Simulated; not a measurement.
# Sr2Fe2S2OF2 (I4/mmm): which magnetic order lies lowest, part 3 of 3

Aim: compare the state of Sr2Fe2S2OF2 (I4/mmm) with parallel moments with one other state at the same geometry.

DFT PBE+U (U_eff = 4 eV on Fe 3d), scalar-relativistic, plane waves, PAW. The steps go on from the part before.

**5. Seeking zero pressure in the chosen order**

input.yaml

```yaml
crystal:
  lattice:
    - [-2.0526108895, 2.0526108895, 9.0832036521]
    - [2.0526108895, -2.0526108895, 9.0832036521]
    - [2.0526108895, 2.0526108895, -9.0832036521]
  atoms:
    - { symbol: Sr, position: [0.6716805549, 0.6716805549, 0.0] }
    - { symbol: Sr, position: [0.3283194451, 0.3283194451, 0.0] }
    - { symbol: Fe, position: [0.0, 0.5, 0.5], spin: 3.64 }
    - { symbol: Fe, position: [0.5, 0.0, 0.5], spin: -3.64 }
    - { symbol: S, position: [0.0944117553, 0.0944117553, 0.0] }
    - { symbol: S, position: [0.9055882447, 0.9055882447, 0.0] }
    - { symbol: O, position: [0.5, 0.5, 0.0] }
    - { symbol: F, position: [0.25, 0.75, 0.5] }
    - { symbol: F, position: [0.75, 0.25, 0.5] }
basis:
  ecutwfc: 420
  ecutrho_ratio: 4
kpoints:
  mp_grid: { grid: [6, 6, 6] }
hamiltonian:
  xc: pbe
  hubbard: { sites: [{ species: Fe, l: d, u_eff: 4.0 }] }
scf:
  occupations: { method: gaussian, width: 0.05 }
  lower_state_search: "off"
output:
  forces: true
  stress: true
  eigenvalues: true
  populations: true
magnetization:
  spin_polarized: true
relax:
  f_tol: 0.01
  max_steps: 30
  cell: { stress_tol: 0.05 }
checkpoint:
  read: start.run
  write: ck
  compress: false
  write_wavefunctions: false
  write_every: 100000
```

The run starts from a saved state of the same cell, the folder start.run.

On the command line:

```sh
dft run input.yaml --threads 4 --pin off --max-ram 10240MiB --backend cpu --events-out ev --progress --plain --runs-dir out
```

Output:

```text
Warning: checkpoint.read: spin seed differs: saved e3ad8cfe7209…, current 3c09c6e4ef13…; the loaded state replaces the seed-built initial guess (but the starting_ns of a DFT+U solve that opens without the state's occupation matrices), so the run may converge into the producing seed's basin, or, where the symmetry group that follows from this deck's starting moments and starting_ns does not hold the saved magnetisation, lose that magnetisation at its first build. Where atoms have moved since the state was saved, this difference can also decide whether moments are moved with them. A self-consistent run of this deck without the state starts from its starting moments and, under a DFT+U term, its starting_ns
Warning: RAYON_NUM_THREADS=4 ignored (pool sized by the plan → 4); use --threads N
basis.fft_grid_basis auto: the FFT boxes are laid along the combinations [[1, 0, 1], [0, 1, 1], [0, 0, 1]] of the cell's own vectors, 4.105, 4.105 and 9.536 Å long. The dense box has 30×30×64 points. Along the cell's own vectors, as sized, it would have 64×64×64, 4.55 times as many. Of the 8 symmetry operations that the crystal satisfies within crystal.symmetry.tolerance (time reversal apart; of a slab, those that keep its plane) the dense box along the cell's own vectors carries 8, and the one as laid loses 6 of those. basis.fft_grid_basis: typed keeps the cell's own vectors: state it where this run's energies or levels are differenced outside the engine with another run's, or held beside a run that keeps those vectors.
Sr: projections on atomic orbitals take those of the free atom [Ar 3d10] 4s2 4p6 5s2, of charge +0.00 (hamiltonian.pseudopotentials.projection_atoms); the dataset's partial waves leave at most 2.8e-6 of an orbital's norm unspanned inside its sphere
Fe: projections on atomic orbitals take those of the free atom [Ne] 3s2 3p6 3d6 4s2, of charge +0.00 (hamiltonian.pseudopotentials.projection_atoms); the dataset's partial waves leave at most 1.1e-6 of an orbital's norm unspanned inside its sphere
S: projections on atomic orbitals take those of the free atom [Ne] 3s2 3p4, of charge +0.00 (hamiltonian.pseudopotentials.projection_atoms); the dataset's partial waves leave at most 1.6e-7 of an orbital's norm unspanned inside its sphere
O: projections on atomic orbitals take those of the free atom [He] 2s2 2p4, of charge +0.00 (hamiltonian.pseudopotentials.projection_atoms); the dataset's partial waves leave at most 1.9e-8 of an orbital's norm unspanned inside its sphere
F: projections on atomic orbitals take those of the free atom [He] 2s2 2p5, of charge +0.00 (hamiltonian.pseudopotentials.projection_atoms); the dataset's partial waves leave at most 1.6e-8 of an orbital's norm unspanned inside its sphere
Engine: dft, x86_64-unknown-linux-gnu
Pseudopotentials: kind: paw
Pseudopotential: Sr, paw, valence charge 10, recommended cutoff 420 eV (normal), Sr.paw
Pseudopotential: Fe, paw, valence charge 16, recommended cutoff 420 eV (normal), Fe.paw
Pseudopotential: S, paw, valence charge 6, recommended cutoff 420 eV (normal), S.paw
Pseudopotential: O, paw, valence charge 6, recommended cutoff 420 eV (normal), O.paw
Pseudopotential: F, paw, valence charge 7, recommended cutoff 420 eV (normal), F.paw
Functional definition: PBE
  parameter kappa = 0.804
  parameter beta = 0.06672455060314922
  exchange = pbe_x(kappa = kappa, mu = beta*pi^2/3)
  correlation = pbe_c(beta = beta)
Crystal: 9 atoms, lattice volume = 153.078 Å³
Basis set: ecut = 420 eV, 2947 PW (Γ), FFT grids on a1+a3, a2+a3, a3, exchange–correlation on 60×60×128 points (8 copies of the dense FFT grid, shifted against one another)
Bands: 55, of which v1, the nominal top of the filled ones, is band 42 counted from 1 (41 counted from 0)
Symmetry: 8 space group operations
Space group: Immm (ITA 71), of the structure as read, at distance tolerance 5.3e-5 Å
Magnetic group: BNS 139.535 (UNI 1195), of the structure as read, at distance tolerance 5.3e-5 Å
k-points: 46 of 216
Non-local potential: Sr, projectors of the file, l = 0: 3, l = 1: 2, l = 2: 2
Non-local potential: Fe, projectors of the file, l = 0: 3, l = 1: 2, l = 2: 3, l = 3: 1
Non-local potential: S, projectors of the file, l = 0: 2, l = 1: 2, l = 2: 2
Non-local potential: O, projectors of the file, l = 0: 2, l = 1: 2, l = 2: 1
Non-local potential: F, projectors of the file, l = 0: 2, l = 1: 2, l = 2: 1
PAW form: soft (Blöchl's): semilocal exchange-correlation on the pseudo side does not see the compensation charge
PAW one-centre angular grid: Sr, 110 points (default); XC on 64 Gauss nodes
PAW one-centre angular grid: Fe, 590 points (default); XC on 64 Gauss nodes
PAW one-centre angular grid: S, 110 points (default); XC on 64 Gauss nodes
PAW one-centre angular grid: O, 110 points (default); XC on 64 Gauss nodes
PAW one-centre angular grid: F, 110 points (default); XC on 64 Gauss nodes
Initial density: read from a saved state, or passed on in memory by an earlier SCF of this step, an earlier step, the calling program or the single point that the run made first
Starting moments: Σ|m| = 7.28 μB on 2 of 9 sites; this step starts from the density that it was given
Initial wavefunctions: pseudopotential atomic-orbital guess
Functional: x = pbe(κ = 0.804, μ = 0.2195149727645171), c = pbe(β = 0.06672455060314922)
iter 1 solved again at ethr=1.62e-6 eV; its pass at ethr=3.10e-3 eV (dr2=1.36e-3 eV) is discarded
SCF iter   1: F=—  HF=-20045.818013 eV  |F-HF|=—  |Δ(HF+E_count)|=         —  Δρ=4.08e-6 (↑3.95e-6 ↓4.08e-6)  dr2=5.80e-8  dr2_m=3.83e-9  M=0.000 μB ∫|m|=7.546 μB  β_m=0.30  ethr=1.62e-6  ⟨swp⟩=3.2  Hψ=37270  notcnv=0
eigensolver tolerance schedule: the retry pair's looser diagonalisation over-reported the residual by 23519.51 of it (diagonalisation noise at an unbounded share of the residual, at the tolerance the schedule requests for it); recorded, not acted on — ethr = c·dr2/N_el stays at c = 1.0e-1
preconditioner: auto → Resta (q_TF=auto, 2.469 Å⁻¹)  ε∞=4.4  [insulator: Δε(μ)=2.520 eV  Ē_g=13.010 eV  σ=0.050 eV  W_gap=1.00  n_scr=42 (ndim 8)  ℏωp=24.0 eV  f_vac=0.007  D(μ)=0.00/eV (n_scr^D=0)  ε∞_Penn≈4.4]
spin=Collinear: Resta preconditioning applied to the charge; magnetization (m = ρ↑ − ρ↓) channel mixes plain (no charge-response kernel on spin).
SCF iter   2: F=—  HF=-20045.818007 eV  |F-HF|=—  |Δ(HF+E_count)|=   6.53e-6  Δρ=2.05e-6 (↑2.02e-6 ↓2.05e-6)  dr2=7.58e-9  dr2_m=2.73e-9  M=0.000 μB ∫|m|=7.546 μB  β_m=0.37  ethr=6.91e-11  ⟨swp⟩=10.0  Hψ=27619  notcnv=0
SCF iter   3: F=-20045.818007 eV  HF=-20045.818007 eV  |F-HF|=5.12e-9  |Δ(HF+E_count)|=   5.45e-9  Δρ=1.63e-6 (↑1.63e-6 ↓1.62e-6)  dr2=4.26e-9  dr2_m=1.80e-9  M=0.000 μB ∫|m|=7.546 μB  ethr=9.03e-12  ⟨swp⟩=2.0  Hψ=12162  notcnv=0
SCF 1 converged in 3 iterations: F = -20045.818007 eV  dr2 = 4.26e-9
relax step   1: F+E_penalty+E_count = -20045.81800696 eV  Δ(F+E_penalty+E_count) = +0.000e0 eV  max|allowed force component| = 8.849e-3 eV/Å  Δτ_max = 0.0000 Å  P = -0.478 GPa  Ω = 153.078 Å³  (3 SCF iters, dr2 threshold 1.00e-7 eV, accepted)
[... 15 lines left out ...]
relax step   2: F+E_penalty+E_count = -20045.82188746 eV  Δ(F+E_penalty+E_count) = -3.880e-3 eV  max|allowed force component| = 4.589e-2 eV/Å  Δτ_max = 0.0065 Å  P = -0.010 GPa  Ω = 152.149 Å³  energy of the carried Pulay correction = +1.446e-3 eV  (7 SCF iters, dr2 threshold 9.00e-7 eV, accepted)
[... 17 lines left out ...]
relax step   3: F+E_penalty+E_count = -20045.82181211 eV  Δ(F+E_penalty+E_count) = +7.536e-5 eV  max|allowed force component| = 5.743e-2 eV/Å  Δτ_max = 0.0102 Å  P = +0.097 GPa  Ω = 152.433 Å³  energy of the carried Pulay correction = +9.670e-4 eV  (10 SCF iters, dr2 threshold 1.32e-7 eV, accepted)
[... 11 lines left out ...]
relax step   4: F+E_penalty+E_count = -20045.82236952 eV  Δ(F+E_penalty+E_count) = -5.574e-4 eV  max|allowed force component| = 9.072e-3 eV/Å  Δτ_max = 0.0048 Å  P = +0.025 GPa  Ω = 152.374 Å³  energy of the carried Pulay correction = +1.072e-3 eV  (6 SCF iters, dr2 threshold 2.06e-7 eV, accepted)
[... 15 lines left out ...]
relax step   5: F+E_penalty+E_count = -20045.82134877 eV  Δ(F+E_penalty+E_count) = +1.021e-3 eV  max|allowed force component| = 9.044e-3 eV/Å  Δτ_max = 0.0000 Å  P = +0.014 GPa  Ω = 152.374 Å³  stress off target by 4.88e-2 GPa  SCF on the basis re-selected at this cell (its energy is not comparable with the rows above)  (9 SCF iters)
basis re-selected at this cell: Δ(F+E_penalty+E_count) = +1.021e-3 eV, ΔP = -0.010 GPa vs the last step (what re-selecting the basis moved, of the pressure what is left beyond the Pulay correction that the steps carried, after the strain that the cell walked since its last selection, with what the two solves' SCF thresholds leave and, on support functions, any second-order correction that the steps lacked; it is no measure of the basis error at this ecutwfc). This SCF's stress stands 4.88e-2 GPa from its target on what of the cell is left free (relax.cell.stress_tol is 5.00e-2 GPa) and its largest allowed force component is 9.04e-3 eV/Å (relax.f_tol is 1.00e-2 eV/Å): within both
SCF converged after 9 iterations
Magnetization: 0.0000 μB (42.0000 up, 42.0000 down)
Absolute magnetization: 7.5399 μB (∫|ρ↑−ρ↓|, with the PAW one-centre terms)
Spin contamination: 3.9617 ħ² per cell (⟨S²⟩ above its minimum at these occupations)
Per-site moments (μB) at R_I (Å): [(-1.3363359939727906e-9, 1.0287106287452352), (-1.3363359979816834e-9, 1.0287106287452352), (3.3016612711172897, 0.8429029148302608), (-3.3016612724388725, 0.8429029173507049), (5.108579456441866e-10, 1.102688511949601), (5.108581917321129e-10, 1.1026885119496013), (-8.474327510066878e-11, 0.8429029148302608), (2.371912874164721e-9, 1.0287106287452352), (2.371912722711114e-9, 1.0287106287452352)]
Free energy (F): -20045.821349 eV
Harris-Foulkes:  -20045.821349 eV  (|F-HF|=1.46e-11)
Internal energy: -20045.821349 eV  (E = F + TS)
E sigma→0 (E₀):  -20045.821349 eV
Fermi energy:    9.491141 eV
--- Per-component energies (eV) ---
  E_band       = -930.902537
  E_kinetic    = 1973.645992
  E_local      = -10516.704595  (includes V_loc(G=0)·N_el)
  E_nonlocal   = 1117.039922
  E_hartree    = 4241.760048
  E_xc         = -1005.895720
  E_vxc        = -1095.497971  (∫ρ·V_xc dr)
  E_hubbard    = 1.555646  (on-site DFT+U / exact-exchange correction)
  E_vhub       = -22.155952  (the Hubbard potential's part of the band-sum identity)
  E_paw        = -9891.813601  (= ΣΔE_a)
  E_vpaw       = -870.757806  (= ΣTr[D̂ρ^β])
  E_aug_tail   = 0.008029  (compensation charges beyond the density's cutoff)
  E_ewald      = -5965.417071
  E_smearing   = -0.000000  (= −TS)
  E_closure    = 0.000000  (closes the sum)
  Σ components = -20045.821349   (vs F -20045.821349, Δ=0.00e0)
--- Forces (eV/Å), atoms counted from 1 ---
  atom   1  Sr    -0.00000000     0.00000000    -0.00904385
  atom   2  Sr     0.00000000    -0.00000000     0.00904385
  atom   3  Fe    -0.00000000    -0.00000000     0.00000000
  atom   4  Fe    -0.00000000    -0.00000000     0.00000000
  atom   5  S      0.00000000    -0.00000000    -0.00300524
  atom   6  S     -0.00000000     0.00000000     0.00300524
  atom   7  O     -0.00000000     0.00000000     0.00000000
  atom   8  F     -0.00000000    -0.00000000    -0.00000005
  atom   9  F      0.00000000     0.00000000     0.00000005
  max |Σ_I F_I| component: 6.43e-28 eV/Å
--- Stress (GPa, compression-positive) ---
       -0.003174      -0.000000       0.000000
       -0.000000      -0.003174      -0.000000
        0.000000      -0.000000       0.048760
  P = ⅓ Tr σ = 0.0141 GPa (0.141 kbar)
--- Band table (eV; the first three rows and the last of 92) ---
  k-point 0 ↑: bands = ["-80.6816", "-76.5415", "-47.6930", "-46.3291", "-46.1347", "-42.9610", "-42.5873", "-42.4819", "-25.5508", "-25.5096", "-14.6445", "-14.2469", "-10.0441", "-7.5729", "-7.5711", "-7.5538", "-7.4650", "-7.4635", "-7.3535", "-3.4621", "-2.9368", "3.1027", "3.2017", "3.2320", "3.2891", "3.5214", "3.5231", "3.5261", "3.8076", "3.9588", "4.0513", "4.2411", "4.6436", "4.6449", "5.1167", "5.8349", "6.9895", "7.0601", "7.2394", "7.2743", "7.6380", "7.9907", "10.9671", "10.9674", "11.2183", "11.5129", "12.0194", "12.2123", "12.5988", "13.5910", "14.4162", "14.4727", "14.6694", "15.2134", "15.2529"]
[... 3 lines left out ...]
Occupation matrices written to <dir>
--- Relaxed structure (4 steps of the walk, 4 accepted, 1 SCFs on fresh bases) ---
  F+E_penalty+E_count = -20045.82134877 eV   max|allowed force component| = 9.044e-3 eV/Å   (the final SCF, on the basis selected at the relaxed cell)
  cell:  # Å, volume = 152.3739 Å³
    - [-2.0434010117592845, 2.043401005649117, 9.123117224196017]
    - [2.0434010117592845, -2.043401005649117, 9.123117224196017]
    - [2.0434010117592845, 2.043401005649117, -9.123117224196017]
  atoms:
    - { symbol: Sr, position: [0.6716493218550096, 0.6716493218550096, 4.88689072942622e-36] }
    - { symbol: Sr, position: [0.3283506781449905, 0.3283506781449905, 4.88689072942622e-36] }
    - { symbol: Fe, position: [-1.0610098702515512e-20, 0.5, 0.5] }
    - { symbol: Fe, position: [0.5000000000000001, -1.0610098702515543e-20, 0.5000000000000001] }
    - { symbol: S, position: [0.094457436052541, 0.094457436052541, 1.0751159604737681e-35] }
    - { symbol: S, position: [0.9055425639474589, 0.9055425639474589, 1.0751159604737681e-35] }
    - { symbol: O, position: [0.5, 0.5, 4.88689072942622e-36] }
    - { symbol: F, position: [0.250000001180299, 0.7500000011802989, 0.49999999999999994] }
    - { symbol: F, position: [0.7499999988197009, 0.24999999881970106, 0.5] }
--- Löwdin populations: 9 sites ---
  site symbol       q [e]    m [muB]
     0     Sr      8.3266    -0.0000
     1     Sr      8.3266    -0.0000
     2     Fe     14.9205     3.6040
     3     Fe     14.9205    -3.6040
     4      S      7.0836    -0.0000
     5      S      7.0836    -0.0000
     6      O      7.0698    -0.0000
     7      F      7.7763     0.0000
     8      F      7.7763     0.0000
  spilling = 0.008526 (of n_electrons = 84.000000)
```

Wall time 2.4 min (4 threads of Intel Xeon at 2.50GHz (Skylake/Cascade Lake), shared host); peak memory 1.2 GiB.

Relaxation path:

| step | energy from step 1 (meV/atom) | largest force component (eV/Å) | pressure (GPa) | volume (Å³/atom) |
| --- | --- | --- | --- | --- |
| 1 | 0.0 | 0.009 | -0.48 | 17.009 |
| 2 | -0.4 | 0.046 | -0.01 | 16.905 |
| 3 | -0.4 | 0.057 | 0.10 | 16.937 |
| 4 | -0.5 | 0.009 | 0.02 | 16.930 |
| 5 | -0.4 | 0.009 | 0.01 | 16.930 |

Step 1 is the start. Step 5 repeats the geometry before it on a plane-wave basis chosen anew for the final cell, which shifts the energy by +0.1 meV/atom. The run keeps the 8 symmetry operations that it found, so it can't reach a distortion that breaks them.

In short: volume 16.930 Å³/atom, pressure 0.01 GPa, mesh gap 2.50 eV, moments in the atoms' spheres Fe 3.30, -3.30 μB.

**6. Summary of results**

The summary covers parts 1 to 3.

| quantity | value |
| --- | --- |
| orders tried | 2 |
| lowest | antiferromagnetic, in the cell as typed |
| largest moment there | 3.31 μB |
| next above it | ferromagnetic, 12.0 meV/atom |
| volume in the chosen order | 16.93 Å³/atom at 0.01 GPa |

**Reading.** Of the orders that kept their pattern, the lowest is: antiferromagnetic, in the cell as typed. The next lies 12.0 meV/atom higher. Only these orders were tried, at zero temperature; the one found in experiment may not be among them. Open d and f shells can converge to several self-consistent states; these numbers belong to the ones reached here.
